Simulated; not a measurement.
# LaFeSi (P4/nmm): magnetic orders compared, part 3 of 4

Aim: at the geometry relaxed with parallel moments, start LaFeSi (P4/nmm) in several magnetic orders and compare their energies.

DFT LDA, scalar-relativistic, plane waves, PAW. The steps go on from the part before.

### 4 Antiferromagnetic, propagation vector (0, 0, 1/2)

File input.yaml:

```yaml
crystal:
  lattice:
    - [4.0109660953, 0.0, 0.0]
    - [0.0, 4.0109660953, 0.0]
    - [0.0, 0.0, 13.8867990344]
  atoms:
    - { symbol: La, position: [0.5, 0.0, 0.3428336845] }
    - { symbol: La, position: [0.0, 0.5, 0.1571663155] }
    - { symbol: Fe, position: [0.0, 0.0, 0.0], spin: 2.5 }
    - { symbol: Fe, position: [0.5, 0.5, 0.0], spin: 2.5 }
    - { symbol: Si, position: [0.5, 0.0, 0.0783259968] }
    - { symbol: Si, position: [0.0, 0.5, 0.4216740032] }
    - { symbol: La, position: [0.5, 0.0, 0.8428336845] }
    - { symbol: La, position: [0.0, 0.5, 0.6571663155] }
    - { symbol: Fe, position: [0.0, 0.0, 0.5], spin: -2.5 }
    - { symbol: Fe, position: [0.5, 0.5, 0.5], spin: -2.5 }
    - { symbol: Si, position: [0.5, 0.0, 0.5783259968] }
    - { symbol: Si, position: [0.0, 0.5, 0.9216740032] }
basis:
  ecutwfc: 420
  ecutrho_ratio: 4
kpoints:
  mp_grid: { grid: [8, 8, 4] }
hamiltonian:
  xc: lda
scf:
  occupations: { method: gaussian, width: 0.05 }
  lower_state_search: "off"
output:
  forces: true
  stress: true
  eigenvalues: true
  populations: true
magnetization:
  spin_polarized: true
```

Run with:

```console
> dft run input.yaml --threads 4 --pin off --max-ram 10240MiB --backend cpu --events-out ev --progress --plain --runs-dir out
```

Standard output:

```text
Warning: RAYON_NUM_THREADS=4 ignored (pool sized by the plan → 4); use --threads N
La: projections on atomic orbitals take those of the free atom [Kr 4d10] 4f0 5s2 5p6 5d1 6s2, of charge +0.00 (hamiltonian.pseudopotentials.projection_atoms); the dataset's partial waves leave at most 1.9e-5 of an orbital's norm unspanned inside its sphere
Engine: dft, x86_64-unknown-linux-gnu
Pseudopotentials: kind: paw
Pseudopotential: La, paw, valence charge 11, recommended cutoff 420 eV (normal), La.paw
Pseudopotential: Fe, paw, valence charge 16, recommended cutoff 420 eV (normal), Fe.paw
Pseudopotential: Si, paw, valence charge 4, recommended cutoff 420 eV (normal), Si.paw
Functional definition: SPW92
  exchange = slater_x
  correlation = pw_c
Crystal: 12 atoms, lattice volume = 223.409 Å³
Basis set: ecut = 420 eV, 4351 PW (Γ)
Bands: 81, of which v1, the nominal top of the filled ones, is band 62 counted from 1 (61 counted from 0)
Symmetry: 16 space group operations
Space group: P4/nmm (ITA 129), of the structure as read, at distance tolerance 6.1e-5 Å
Magnetic group: BNS 129.420 (UNI 1080), of the structure as read, at distance tolerance 6.1e-5 Å
k-points: 45 of 256
Non-local potential: La, projectors of the file, l = 0: 3, l = 1: 2, l = 2: 2, l = 3: 3
Non-local potential: Fe, projectors of the file, l = 0: 3, l = 1: 2, l = 2: 3, l = 3: 1
Non-local potential: Si, projectors of the file, l = 0: 2, l = 1: 2, l = 2: 2
PAW form: soft (Blöchl's): semilocal exchange-correlation on the pseudo side does not see the compensation charge
PAW frozen core: La, regenerated for the run's functional, and the local potential with it (the file was generated under x = pbe(κ = 0.804, μ = 0.2195149727645171), c = pbe(β = 0.06672455060314922))
PAW frozen core: Fe, regenerated for the run's functional, and the local potential with it (the file was generated under x = pbe(κ = 0.804, μ = 0.2195149727645171), c = pbe(β = 0.06672455060314922))
PAW frozen core: Si, regenerated for the run's functional, and the local potential with it (the file was generated under x = pbe(κ = 0.804, μ = 0.2195149727645171), c = pbe(β = 0.06672455060314922))
PAW one-centre angular grid: La, 590 points (default); XC on 64 Gauss nodes
PAW one-centre angular grid: Fe, 590 points (default); XC on 64 Gauss nodes
PAW one-centre angular grid: Si, 110 points (default); XC on 64 Gauss nodes
Initial density: superposition of atomic densities (chi_scale 0.1, normalization cell, long waves kept (reshape's long-wave potential 0.06 eV rms))
Starting moments: Σ|m| = 10 μB on 4 of 12 sites
Starting magnetic order: antiferromagnet; a translation exchanges its spin sublattices: spin-degenerate at every k-point
Initial wavefunctions: pseudopotential atomic-orbital guess
Functional: x = slater, c = lda
SCF iter   1: F=—  HF=-44430.114772 eV  |F-HF|=—  |Δ(HF+E_count)|=         —  Δρ=1.05e-1 (↑1.05e-1 ↓1.05e-1)  dr2=6.11e1  dr2_m=6.67e0  M=0.000 μB ∫|m|=6.437 μB  β_m=0.30  ethr=3.10e-3  ⟨swp⟩=6.7  Hψ=16608  notcnv=0  defer=8
preconditioner: auto → Kerker (q_TF=auto, 2.473 Å⁻¹)  [metal: Δε(μ)=0.006 eV  Ē_g=8.426 eV  σ=0.050 eV  W_gap=0.07  n_scr=66 (ndim 8)  ℏωp=22.8 eV  f_vac=0.000  D(μ)=17.00/eV (n_scr^D=204)]
spin=Collinear: Kerker preconditioning applied to the charge; magnetization (m = ρ↑ − ρ↓) channel mixes plain (no charge-response kernel on spin).
SCF iter   2: F=—  HF=-44431.475342 eV  |F-HF|=—  |Δ(HF+E_count)|=    1.36e0  Δρ=9.88e-2 (↑9.88e-2 ↓9.88e-2)  dr2=8.60e1  dr2_m=6.83e0  M=0.000 μB ∫|m|=4.210 μB  β_m=0.30  ethr=3.10e-3  ⟨swp⟩=5.0  Hψ=10026  notcnv=0  defer=490
SCF iter   3: F=—  HF=-44426.635409 eV  |F-HF|=—  |Δ(HF+E_count)|=    4.84e0  Δρ=4.36e-2 (↑4.36e-2 ↓4.36e-2)  dr2=4.20e0  dr2_m=3.55e0  M=0.000 μB ∫|m|=4.338 μB  β_m=0.30  ethr=3.10e-3  ⟨swp⟩=4.4  Hψ=7889  notcnv=0  defer=505
SCF iter   4: F=—  HF=-44426.182400 eV  |F-HF|=—  |Δ(HF+E_count)|=   4.53e-1  Δρ=3.49e-2 (↑3.49e-2 ↓3.49e-2)  dr2=1.00e0  dr2_m=2.44e0  M=0.000 μB ∫|m|=3.916 μB  β_m=0.30  ethr=3.10e-3  ⟨swp⟩=3.8  Hψ=6496  notcnv=0  defer=479
SCF iter   5: F=—  HF=-44426.318177 eV  |F-HF|=—  |Δ(HF+E_count)|=   1.36e-1  Δρ=3.08e-2 (↑3.08e-2 ↓3.08e-2)  dr2=3.18e-1  dr2_m=1.89e0  M=0.000 μB ∫|m|=3.428 μB  β_m=0.30  ethr=8.10e-4  ⟨swp⟩=2.8  Hψ=4838  notcnv=0  defer=479
SCF iter   6: F=—  HF=-44426.454328 eV  |F-HF|=—  |Δ(HF+E_count)|=   1.36e-1  Δρ=2.64e-2 (↑2.64e-2 ↓2.64e-2)  dr2=1.48e-2  dr2_m=1.42e0  M=0.000 μB ∫|m|=3.035 μB  β_m=0.30  ethr=2.56e-4  ⟨swp⟩=2.7  Hψ=5375  notcnv=0  defer=479
SCF iter   7: F=—  HF=-44426.573150 eV  |F-HF|=—  |Δ(HF+E_count)|=   1.19e-1  Δρ=2.34e-2 (↑2.34e-2 ↓2.34e-2)  dr2=6.04e-3  dr2_m=1.12e0  M=0.000 μB ∫|m|=2.650 μB  β_m=0.30  ethr=1.19e-5  ⟨swp⟩=3.3  Hψ=7131  notcnv=0  defer=463
SCF iter   8: F=—  HF=-44426.668686 eV  |F-HF|=—  |Δ(HF+E_count)|=   9.55e-2  Δρ=2.08e-2 (↑2.08e-2 ↓2.08e-2)  dr2=3.36e-3  dr2_m=8.84e-1  M=0.000 μB ∫|m|=2.304 μB  β_m=0.30  ethr=4.87e-6  ⟨swp⟩=2.6  Hψ=6665  notcnv=0  defer=460
SCF iter   9: F=—  HF=-44426.742717 eV  |F-HF|=—  |Δ(HF+E_count)|=   7.40e-2  Δρ=1.85e-2 (↑1.85e-2 ↓1.85e-2)  dr2=1.17e-2  dr2_m=6.96e-1  M=0.000 μB ∫|m|=1.990 μB  β_m=0.30  ethr=2.71e-6  ⟨swp⟩=2.8  Hψ=6801  notcnv=0  defer=465
SCF iter  10: F=—  HF=-44426.800738 eV  |F-HF|=—  |Δ(HF+E_count)|=   5.80e-2  Δρ=1.63e-2 (↑1.63e-2 ↓1.63e-2)  dr2=1.64e-2  dr2_m=5.41e-1  M=0.000 μB ∫|m|=1.717 μB  β_m=0.30  ethr=2.71e-6  ⟨swp⟩=2.2  Hψ=6219  notcnv=0  defer=465
Mixer restart at iter 10: flushing history
spin-set hold released at iteration 10 (site moments contracting): the magnetisation degrees of freedom join the quasi-Newton model from the next iteration; the mixer history was flushed
SCF iter  11: F=—  HF=-44426.844939 eV  |F-HF|=—  |Δ(HF+E_count)|=   4.42e-2  Δρ=1.40e-2 (↑1.40e-2 ↓1.40e-2)  dr2=5.11e-3  dr2_m=4.01e-1  M=0.000 μB ∫|m|=1.499 μB  β_m=0.54  ethr=2.71e-6  ⟨swp⟩=2.8  Hψ=6711  notcnv=0  defer=465
SCF iter  12: F=—  HF=-44427.161765 eV  |F-HF|=—  |Δ(HF+E_count)|=   3.17e-1  Δρ=1.97e-2 (↑1.97e-2 ↓1.97e-2)  dr2=3.34e0  dr2_m=1.20e-1  M=0.000 μB ∫|m|=0.672 μB  β_m=0.14  ethr=2.71e-6  ⟨swp⟩=4.1  Hψ=10852  notcnv=0  defer=474  recentre
SCF iter  13: F=—  HF=-44426.916157 eV  |F-HF|=—  |Δ(HF+E_count)|=   2.46e-1  Δρ=9.80e-3 (↑9.80e-3 ↓9.80e-3)  dr2=1.58e-3  dr2_m=1.96e-1  M=0.000 μB ∫|m|=1.013 μB  β_m=0.45  ethr=2.71e-6  ⟨swp⟩=4.2  Hψ=10505  notcnv=0  defer=474
SCF iter  14: F=—  HF=-44426.977987 eV  |F-HF|=—  |Δ(HF+E_count)|=   6.18e-2  Δρ=1.39e-3 (↑1.39e-3 ↓1.39e-3)  dr2=8.41e-3  dr2_m=2.52e-3  M=0.000 μB ∫|m|=0.068 μB  β_m=0.64  ethr=1.28e-6  ⟨swp⟩=3.9  Hψ=9089  notcnv=0  defer=475
SCF iter  15: F=—  HF=-44426.978581 eV  |F-HF|=—  |Δ(HF+E_count)|=   5.94e-4  Δρ=3.68e-4 (↑3.68e-4 ↓3.68e-4)  dr2=6.40e-4  dr2_m=1.49e-4  M=0.000 μB ∫|m|=0.028 μB  β_m=0.82  ethr=1.28e-6  ⟨swp⟩=2.1  Hψ=4849  notcnv=0  defer=473
SCF iter  16: F=—  HF=-44426.978710 eV  |F-HF|=—  |Δ(HF+E_count)|=   1.29e-4  Δρ=1.27e-4 (↑1.27e-4 ↓1.27e-4)  dr2=1.39e-4  dr2_m=3.33e-6  M=0.000 μB ∫|m|=0.005 μB  β_m=0.75  ethr=5.16e-7  ⟨swp⟩=2.0  Hψ=5358  notcnv=0  defer=473
SCF iter  17: F=—  HF=-44426.978698 eV  |F-HF|=—  |Δ(HF+E_count)|=   1.18e-5  Δρ=5.11e-5 (↑5.11e-5 ↓5.11e-5)  dr2=2.32e-5  dr2_m=3.71e-7  M=0.000 μB ∫|m|=0.002 μB  β_m=0.68  ethr=1.12e-7  ⟨swp⟩=1.8  Hψ=3805  notcnv=0  defer=473
SCF iter  18: F=—  HF=-44426.978985 eV  |F-HF|=—  |Δ(HF+E_count)|=   2.87e-4  Δρ=5.07e-6 (↑5.07e-6 ↓5.07e-6)  dr2=1.10e-7  dr2_m=2.13e-8  M=0.000 μB ∫|m|=0.000 μB  β_m=0.84  ethr=1.87e-8  ⟨swp⟩=1.9  Hψ=4132  notcnv=0  defer=473
iter 19 did not close the SCF: its close was put off for a magnetic moment that had not settled (scf_convergence_deferred on its scf_iter line)
SCF iter  19: F=-44426.978985 eV  HF=-44426.978985 eV  |F-HF|=6.96e-8  |Δ(HF+E_count)|=   3.14e-8  Δρ=2.92e-6 (↑2.92e-6 ↓2.92e-6)  dr2=7.40e-8  dr2_m=3.00e-9  M=0.000 μB ∫|m|=0.000 μB  β_m=0.83  ethr=8.06e-11  ⟨swp⟩=19.8  Hψ=21969  notcnv=0
iter 20 did not close the SCF: its close was put off for a magnetic moment that had not settled (scf_convergence_deferred on its scf_iter line)
SCF iter  20: F=-44426.978985 eV  HF=-44426.978985 eV  |F-HF|=5.65e-9  |Δ(HF+E_count)|=   2.52e-9  Δρ=8.72e-7 (↑8.72e-7 ↓8.72e-7)  dr2=5.86e-9  dr2_m=4.58e-10  M=0.000 μB ∫|m|=0.000 μB  β_m=0.89  ethr=5.97e-11  ⟨swp⟩=2.0  Hψ=9508  notcnv=0
SCF iter  21: F=-44426.978985 eV  HF=-44426.978985 eV  |F-HF|=2.84e-10  |Δ(HF+E_count)|=  5.82e-11  Δρ=2.06e-7 (↑2.06e-7 ↓2.06e-7)  dr2=3.36e-10  dr2_m=2.34e-11  M=0.000 μB ∫|m|=0.000 μB  ethr=4.72e-12  ⟨swp⟩=1.2  Hψ=7941  notcnv=0
WARN: the starting moments were not kept: the SCF closed with an absolute magnetisation of 1.7e-5 μB, where they sum to 10 μB in size (4 sites). That is at most 0.1 of that sum. Measured as dr2_m measures the in/out step, that magnetisation stands 3.0e-11 eV from none, at or under the dr2_threshold of 1.0e-7 eV: it is no larger than a step whose dr2_m would equal this threshold. The system may hold no moment; this SCF shows only that its start led to no more than that. To try another start: raise the starting moments (crystal.atoms[].spin, magnetization.per_species, magnetization.initial_magnetization, or on a non-collinear deck that types none of these the spinor_matrix: blocks that start its atoms; where the total moment is fixed, keep their sum and leave initial_magnetization as it is; typed ones take the place of any that the run laid by itself, positive ones on a crystal's lanthanoids without a Hubbard term where scf.initial_density.shell_occupations: [] is typed) or, if the notice of its spin-set hold's release reads "site moments contracting" or "site moments show no strong build", lengthen the hold (scf.mixing.spin_hold: { on: { confirm: 4 } }). Each may lead to a state that holds a moment. A second SCF, from the converged charge density, with the starting moments and any scf.initial_density.shell_occupations laid on it anew, would have followed, and was not run: the deck does not ask for one (magnetization.retry_lost_moments is false, the default). To let it run, set magnetization.retry_lost_moments: true and run the deck again, where that key's refused combinations let it; where memory then withholds it, that run's warning says so.
SCF 1 converged in 21 iterations: F = -44426.978985 eV  dr2 = 3.36e-10
SCF converged after 21 iterations
Magnetization: 0.0000 μB (62.0000 up, 62.0000 down)
Absolute magnetization: 0.0000 μB (∫|ρ↑−ρ↓|, with the PAW one-centre terms)
Spin contamination: 0.0000 ħ² per cell (⟨S²⟩ above its minimum at these occupations)
Per-site moments (μB) at R_I (Å): [(4.6403278541347373e-7, 1.22265933674839), (-4.6403278541347325e-7, 1.2226593367483898), (-1.9820829656632293e-6, 0.9411011747647318), (-1.9820829655345028e-6, 0.9411011747647318), (2.441555184261239e-7, 0.9411011747647318), (-2.441555184261241e-7, 0.9411011747647318), (-4.640327854134738e-7, 1.22265933674839), (4.640327854134737e-7, 1.22265933674839), (1.9820829656632297e-6, 0.9411011747647318), (1.9820829655345028e-6, 0.9411011747647318), (-2.441555184261242e-7, 0.9411011747647318), (2.441555184261242e-7, 0.9411011747647318)]
Free energy (F): -44426.978985 eV
Harris-Foulkes:  -44426.978985 eV  (|F-HF|=2.84e-10)
Internal energy: -44426.968036 eV  (E = F + TS)
E sigma→0 (E₀):  -44426.973510 eV
Entropy (-TS):   -0.010949 eV (-0.912 meV/atom)
Fermi energy:    13.334597 eV
--- Per-component energies (eV) ---
  E_band       = -1077.180727
  E_kinetic    = 2392.112948
  E_local      = -16958.265145  (includes V_loc(G=0)·N_el)
  E_nonlocal   = 1381.225301
  E_hartree    = 7494.738756
  E_xc         = -1261.543270
  E_vxc        = -1410.941225  (∫ρ·V_xc dr)
  E_paw        = -28140.107110  (= ΣΔE_a)
  E_vpaw       = -1470.790569  (= ΣTr[D̂ρ^β])
  E_aug_tail   = 0.003365  (compensation charges beyond the density's cutoff)
  E_ewald      = -9338.367212
  E_core_change = 3.234331  (= ΣΔE_core)
  E_smearing   = -0.010949  (= −TS)
  E_closure    = 0.000000  (closes the sum)
  Σ components = -44426.978985   (vs F -44426.978985, Δ=0.00e0)
--- Forces (eV/Å), atoms counted from 1 ---
  atom   1  La     0.00000000     0.00000000    -0.00937749
  atom   2  La     0.00000000     0.00000000     0.00937749
  atom   3  Fe     0.00000000     0.00000000    -0.00000000
  atom   4  Fe     0.00000000     0.00000000     0.00000000
  atom   5  Si     0.00000000     0.00000000     0.00238764
  atom   6  Si     0.00000000     0.00000000    -0.00238764
  atom   7  La     0.00000000     0.00000000    -0.00937749
  atom   8  La     0.00000000     0.00000000     0.00937749
  atom   9  Fe     0.00000000     0.00000000     0.00000000
  atom  10  Fe     0.00000000     0.00000000    -0.00000000
  atom  11  Si     0.00000000     0.00000000     0.00238764
  atom  12  Si     0.00000000     0.00000000    -0.00238764
  max |Σ_I F_I| component: 4.12e-17 eV/Å
--- Stress (GPa, compression-positive) ---
        0.009009       0.000000       0.000000
        0.000000       0.009009       0.000000
        0.000000       0.000000      -0.028850
  P = ⅓ Tr σ = -0.0036 GPa (-0.036 kbar)
--- Band table (eV; the first three rows and the last of 90) ---
  k-point 0 ↑: bands = ["-72.2780", "-72.2780", "-72.2661", "-72.2661", "-38.8850", "-38.8850", "-38.8850", "-38.8850", "-38.8179", "-38.8179", "-38.8179", "-38.8179", "-38.6132", "-38.6132", "-38.5980", "-38.5980", "-18.7432", "-18.7371", "-18.6345", "-18.6283", "-2.9379", "-2.7787", "-2.5182", "-2.4352", "-2.4352", "-2.4345", "-2.4345", "-2.3109", "-2.1828", "-2.1828", "-2.1821", "-2.1821", "4.0151", "4.3865", "5.7454", "5.8016", "9.0836", "9.3372", "9.5525", "10.4122", "10.6261", "10.6261", "10.6414", "10.6414", "10.7781", "10.7804", "11.1145", "11.4200", "11.4200", "11.4481", "11.4481", "11.4598", "12.3199", "12.9298", "12.9298", "13.1152", "13.1152", "13.1174", "13.1476", "13.1809", "13.3767", "13.4653", "13.8767", "13.8767", "13.9175", "14.0361", "14.7822", "15.1229", "15.1915", "15.1915", "15.2860", "15.2882", "15.2882", "15.4325", "15.5505", "15.5505", "15.6642", "15.6908", "15.6908", "15.8363", "15.8434"]
  k-point 1 ↑: bands = ["-72.2780", "-72.2780", "-72.2661", "-72.2661", "-38.8850", "-38.8850", "-38.8850", "-38.8850", "-38.8179", "-38.8179", "-38.8179", "-38.8179", "-38.6132", "-38.6132", "-38.5980", "-38.5980", "-18.7423", "-18.7380", "-18.6336", "-18.6292", "-2.9215", "-2.8143", "-2.4757", "-2.4351", "-2.4351", "-2.4346", "-2.4346", "-2.3345", "-2.1827", "-2.1827", "-2.1822", "-2.1822", "4.0631", "4.3240", "5.7625", "5.8001", "9.0952", "9.2833", "9.6887", "10.2848", "10.6282", "10.6282", "10.6391", "10.6391", "10.7785", "10.7800", "11.1500", "11.3838", "11.4241", "11.4241", "11.4440", "11.4440", "12.4613", "12.9547", "12.9547", "13.0854", "13.0854", "13.0994", "13.1365", "13.1821", "13.2597", "13.2989", "13.8767", "13.8767", "14.1015", "14.2841", "14.6909", "14.9699", "15.2223", "15.2223", "15.2931", "15.2931", "15.4127", "15.5063", "15.5474", "15.5474", "15.6380", "15.6380", "15.6477", "15.8387", "15.8545"]
  k-point 2 ↑: bands = ["-72.2780", "-72.2780", "-72.2661", "-72.2661", "-38.8850", "-38.8850", "-38.8850", "-38.8850", "-38.8179", "-38.8179", "-38.8179", "-38.8179", "-38.6132", "-38.6132", "-38.5980", "-38.5980", "-18.7402", "-18.7402", "-18.6313", "-18.6313", "-2.8757", "-2.8757", "-2.4349", "-2.4349", "-2.4349", "-2.4349", "-2.3974", "-2.3974", "-2.1825", "-2.1825", "-2.1825", "-2.1825", "4.1865", "4.1865", "5.7888", "5.7888", "9.1710", "9.1710", "9.9888", "9.9888", "10.6336", "10.6336", "10.6336", "10.6336", "10.7793", "10.7793", "11.2498", "11.2498", "11.4341", "11.4341", "11.4341", "11.4341", "12.7819", "12.7819", "13.0176", "13.0176", "13.0176", "13.0176", "13.1885", "13.1885", "13.1969", "13.1969", "13.8767", "13.8767", "14.4339", "14.4339", "14.6567", "14.6567", "15.2767", "15.2767", "15.2767", "15.2767", "15.5685", "15.5685", "15.5685", "15.5685", "15.5956", "15.5956", "15.6966", "15.6966", "15.8455"]
  k-point 44 ↓: bands = ["-72.2720", "-72.2720", "-72.2720", "-72.2720", "-38.8938", "-38.8938", "-38.8938", "-38.8938", "-38.8114", "-38.8114", "-38.8114", "-38.8114", "-38.6051", "-38.6051", "-38.6051", "-38.6051", "-18.6169", "-18.6169", "-18.6169", "-18.6169", "-2.9520", "-2.9520", "-2.9520", "-2.9520", "-2.5629", "-2.5629", "-2.5629", "-2.5629", "-2.4688", "-2.4688", "-2.4688", "-2.4688", "5.7298", "5.7298", "5.7298", "5.7298", "8.6303", "8.6303", "8.6303", "8.6303", "11.0964", "11.0964", "11.0964", "11.0964", "11.4997", "11.4997", "11.4997", "11.4997", "12.0534", "12.0534", "12.0534", "12.0534", "12.3508", "12.3508", "12.3508", "12.3508", "12.8075", "12.8075", "12.8075", "12.8075", "12.8945", "12.8945", "12.8945", "12.8945", "14.2479", "14.2479", "14.2479", "14.2479", "14.6836", "14.6836", "14.6836", "14.6836", "15.7893", "15.7893", "15.7893", "15.7893", "15.8093", "15.8093", "15.8093", "15.8093", "15.9159"]
--- Löwdin populations: 12 sites ---
  site symbol       q [e]    m [muB]
     0     La     11.0227     0.0000
     1     La     11.0227    -0.0000
     2     Fe     15.6908    -0.0000
     3     Fe     15.6908    -0.0000
     4     Si      4.0760     0.0000
     5     Si      4.0760    -0.0000
     6     La     11.0227    -0.0000
     7     La     11.0227     0.0000
     8     Fe     15.6908     0.0000
     9     Fe     15.6908     0.0000
    10     Si      4.0760    -0.0000
    11     Si      4.0760     0.0000
  spilling = 0.006792 (of n_electrons = 124.000000)
```

Wall time 32 s (4 threads of Intel Xeon at 2.70GHz, shared host); peak memory 1.4 GiB.

This gives: volume 18.617 Å³/atom, pressure 0.00 GPa, a metal on this mesh, no moment left.

In this order, neighbours among magnetic atoms: 4 of 4 parallel, 4 of 4 parallel (shell by shell, nearest first).

(Part 3 of 4 ends here.)
